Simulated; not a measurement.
# RbCuF3: one candidate structure

Aim: relax RbCuF3 from this start, structure listed in a database for this formula (Pm-3m, No. 221), and see where it ends.

Method: DFT r2SCAN, scalar-relativistic, plane waves, PAW.

## Step 1: Starting point

The structure is cubic, space group Pm-3m (No. 221). Conventional cell: a = 4.070 Å, b = 4.070 Å, c = 4.070 Å, α = 90.00°, β = 90.00°, γ = 90.00°. Around Rb (site symmetry m-3m) lie 12 F at 2.88 Å. Around Cu (site symmetry m-3m) lie 6 F at 2.03 Å. F (site symmetry 4/mmm) is surrounded by 2 Cu at 2.03 Å and 4 Rb at 2.88 Å.

Structure file:

```xyz
5
Lattice="4.0700 0.0000 0.0000 0.0000 4.0700 0.0000 0.0000 0.0000 4.0700" Properties=species:S:1:pos:R:3 pbc="T T T"
Rb    2.0350    2.0350    2.0350
Cu    0.0000    0.0000    0.0000
F     2.0350    0.0000    0.0000
F     0.0000    0.0000    2.0350
F     0.0000    2.0350    0.0000
```

## Step 2: Quick check of gap, pressure and forces

The input, input.yaml:

```yaml
crystal:
  lattice:
    - [4.06999474, 0.0, 0.0]
    - [0.0, 4.06999474, 0.0]
    - [0.0, 0.0, 4.06999474]
  atoms:
    - { symbol: Rb, position: [0.5, 0.5, 0.5] }
    - { symbol: Cu, position: [0.0, 0.0, 0.0], spin: 1.0 }
    - { symbol: F, position: [0.5, 0.0, 0.0] }
    - { symbol: F, position: [0.0, 0.0, 0.5] }
    - { symbol: F, position: [0.0, 0.5, 0.0] }
basis:
  ecutwfc: 500
kpoints:
  mp_grid: { grid: [4, 4, 4] }
hamiltonian:
  xc: r2scan
scf:
  occupations: { method: gaussian, width: 0.1 }
  lower_state_search: "off"
output:
  forces: true
  stress: true
  eigenvalues: true
  populations: true
magnetization:
  spin_polarized: true
```

On the command line:

```bash
> dft run input.yaml --threads 1 --pin off --max-ram 2560MiB --backend cpu --events-out ev --progress --plain --runs-dir out
```

The log of the run, shortened:

```text
Warning: RAYON_NUM_THREADS=1 ignored (pool sized by the plan → 1); use --threads N
[...]
Pseudopotentials: kind: paw
Pseudopotential: Rb, paw, valence charge 9, recommended cutoff 500 eV (meta_gga), Rb.paw
Pseudopotential: Cu, paw, valence charge 19, recommended cutoff 500 eV (meta_gga), Cu.paw
Pseudopotential: F, paw, valence charge 7, recommended cutoff 500 eV (meta_gga), F.paw
Functional definition: r2SCAN
[...]
Crystal: 5 atoms, lattice volume = 67.419 Å³
Basis set: ecut = 500 eV, 1743 PW (Γ), exchange–correlation on 120×120×120 points (64 copies of the dense FFT grid, shifted against one another)
Bands: 30, of which v1, the nominal top of the filled ones, is band 25 counted from 1 (24 counted from 0)
Symmetry: 48 space group operations
Space group: Pm-3m (ITA 221), of the structure as read, at distance tolerance 4.1e-5 Å
Magnetic group: BNS 221.92 (UNI 1594), of the structure as read, at distance tolerance 4.1e-5 Å
k-points: 10 of 64
[...]
Starting moments: Σ|m| = 1 μB on 1 of 5 sites
[...]
SCF iter   1: F=-12323.182148 eV  HF=-12346.785821 eV  |F-HF|=2.36e1  |Δ(HF+E_count)|=         —  Δρ=1.58e-1 (↑7.58e-2 ↓1.58e-1)  dr2=2.47e1  dr2_τ=7.95e-2  dr2_m=1.73e0  M=0.464 μB ∫|m|=0.470 μB  β_m=0.30  ethr=3.10e-3  ⟨swp⟩=6.4  Hψ=2662  notcnv=0
[...]
spin=Collinear: Kerker preconditioning applied to the charge; magnetization (m = ρ↑ − ρ↓) channel mixes plain (no charge-response kernel on spin).
[...]
this state was not tested for a lower state beside it, because the mixer in use, unlike msr1, does not test its closes by its own steps (another_mixer; see scf.mixing.algorithm and scf.lower_state_search)
SCF converged after 19 iterations
Magnetization: 1.0000 μB (25.0000 up, 24.0000 down)
Absolute magnetization: 1.0480 μB (∫|ρ↑−ρ↓|, with the PAW one-centre terms)
Spin contamination: 0.0017 ħ² per cell (⟨S²⟩ above its minimum at these occupations)
Per-site moments (μB) at R_I (Å): [(-0.0012685815934011416, 1.1871423630196267), (0.7700705730445282, 0.839436415125), (0.08081029220358686, 0.839436415125), (0.08081029220358707, 0.839436415125), (0.08081029220358686, 0.839436415125)]
Free energy (F): -12341.493230 eV
[...]
E sigma→0 (E₀):  -12341.484258 eV
Entropy (-TS):   -0.017944 eV (-3.589 meV/atom)
Fermi energy:    6.580974 eV
[...]
--- Forces (eV/Å), atoms counted from 1 ---
  atom   1  Rb     0.00000000    -0.00000000    -0.00000000
  atom   2  Cu     0.00000000     0.00000000     0.00000000
  atom   3  F      0.00000000    -0.00000000    -0.00000000
  atom   4  F      0.00000000    -0.00000000    -0.00000000
  atom   5  F      0.00000000     0.00000000    -0.00000000
[...]
--- Stress (GPa, compression-positive) ---
        0.321942       0.000000       0.000000
        0.000000       0.321942       0.000000
        0.000000       0.000000       0.321942
  P = ⅓ Tr σ = 0.3219 GPa (3.219 kbar)
--- Band table (eV; the first three rows and the last of 20) ---
[...]
--- Löwdin populations: 5 sites ---
  site symbol       q [e]    m [muB]
     0     Rb      8.1547    -0.0015
     1     Cu     17.6146     0.7160
     2      F      7.6776     0.0924
     3      F      7.6776     0.0924
     4      F      7.6776     0.0924
  spilling = 0.004041 (of n_electrons = 49.000000)
```

Wall time 16 s (1 thread of Arm Neoverse V1, shared host); peak memory 0.44 GiB.

Per atom:

```csv
atom,moment in the atom's sphere (μB),Löwdin electrons
Rb1,0.00,8.15
Cu2,0.77,17.61
F3,0.08,7.68
F4,0.08,7.68
F5,0.08,7.68
```

The Löwdin counts miss 0.20 of the 49 electrons, which the atomic orbitals do not span, so they are no charges.

Read-out: pressure 0.3 GPa, largest force 0.00 eV/Å, gap on this mesh none (metal). By this gap the next run takes a mesh of 10×10×10.

## Step 3: The relaxation

The input, input.yaml:

```yaml
crystal:
  lattice:
    - [4.06999474, 0.0, 0.0]
    - [0.0, 4.06999474, 0.0]
    - [0.0, 0.0, 4.06999474]
  atoms:
    - { symbol: Rb, position: [0.5, 0.5, 0.5] }
    - { symbol: Cu, position: [0.0, 0.0, 0.0], spin: 0.85 }
    - { symbol: F, position: [0.5, 0.0, 0.0] }
    - { symbol: F, position: [0.0, 0.0, 0.5] }
    - { symbol: F, position: [0.0, 0.5, 0.0] }
basis:
  ecutwfc: 500
kpoints:
  mp_grid: { grid: [10, 10, 10] }
hamiltonian:
  xc: r2scan
scf:
  occupations: { method: gaussian, width: 0.1 }
output:
  forces: true
  stress: true
  eigenvalues: true
  populations: true
magnetization:
  spin_polarized: true
relax:
  adjacent_minimum: "off"
  f_tol: 0.01
  max_steps: 80
  cell: { stress_tol: 0.05 }
```

On the command line:

```bash
> dft run input.yaml --threads 1 --pin off --max-ram 2560MiB --backend cpu --events-out ev --progress --plain --runs-dir out
```

The log of the run, shortened:

```text
Warning: RAYON_NUM_THREADS=1 ignored (pool sized by the plan → 1); use --threads N
[...]
[... 5 set-up lines as earlier in the session ...]
[...]
Crystal: 5 atoms, lattice volume = 67.419 Å³
Basis set: ecut = 500 eV, 1743 PW (Γ), exchange–correlation on 120×120×120 points (64 copies of the dense FFT grid, shifted against one another)
Bands: 30, of which v1, the nominal top of the filled ones, is band 25 counted from 1 (24 counted from 0)
[... 2 set-up lines as earlier in the session ...]
[...]
  F+E_penalty+E_count = -12341.52488098 eV   max|allowed force component| = 3.550e-30 eV/Å   (the final SCF, on the basis selected at the relaxed cell)
  cell:  # Å, volume = 67.5574 Å³
    - [4.072779907309318, -7.382731453484404e-34, -1.6049416203226965e-35]
    - [-7.382731453484404e-34, 4.072779907309318, 0.0]
    - [-1.6049416203226965e-35, 0.0, 4.072779907309318]
  atoms:
    - { symbol: Rb, position: [0.5, 0.5, 0.5] }
    - { symbol: Cu, position: [-1.8484455941082997e-37, 3.2540344320203476e-38, 1.8484455936044032e-38] }
    - { symbol: F, position: [0.5, -3.080742655164965e-39, -2.0024827267708786e-38] }
    - { symbol: F, position: [-1.8484455941531276e-37, -5.968938895205396e-39, 0.5] }
    - { symbol: F, position: [-1.8484455940902541e-37, 0.5, -2.002482727757162e-38] }
--- Löwdin populations: 5 sites ---
  site symbol       q [e]    m [muB]
     0     Rb      8.1549    -0.0013
     1     Cu     17.6180     0.7126
     2      F      7.6766     0.0935
     3      F      7.6766     0.0935
     4      F      7.6766     0.0935
  spilling = 0.004027 (of n_electrons = 49.000000)
```

Run time: 2.3 min. Hardware: 1 thread of Arm Neoverse V1, shared host; peak memory 0.62 GiB.

The steps of the relaxation:

```
step  energy from step 1 (eV/cell)  largest force component (eV/Å)  pressure (GPa)  volume (Å³)
   1                        0.0000                          0.0000            0.18        67.42
   2                        0.0000                          0.0000            0.07        67.50
   3                        0.0000                          0.0000            0.00        67.56
   4                       -0.0001                          0.0000            0.00        67.56
```

Step 1 is the start. Step 4 repeats the geometry before it on a plane-wave basis chosen anew for that cell, so its energy need not be comparable with the rows above.

|  | before | after | change |
| --- | --- | --- | --- |
| a (Å) | 4.070 | 4.073 | +0.1 % |
| b (Å) | 4.070 | 4.073 | +0.1 % |
| c (Å) | 4.070 | 4.073 | +0.1 % |
| volume (Å³/atom) | 13.48 | 13.51 | +0.2 % |
| shortest distance (Å) | 2.035 | 2.036 | +0.1 % |
| space group (0.01 Å) | Pm-3m | Pm-3m | same |

The run keeps the 48 symmetry operations of the start, so it could not have lowered the symmetry.

Per atom:

```csv
atom,moment in the atom's sphere (μB),Löwdin electrons
Rb1,0.00,8.15
Cu2,0.77,17.62
F3,0.08,7.68
F4,0.08,7.68
F5,0.08,7.68
```

The Löwdin counts miss 0.20 of the 49 electrons, which the atomic orbitals do not span, so they are no charges.

(Continued in part 2 of 2.)
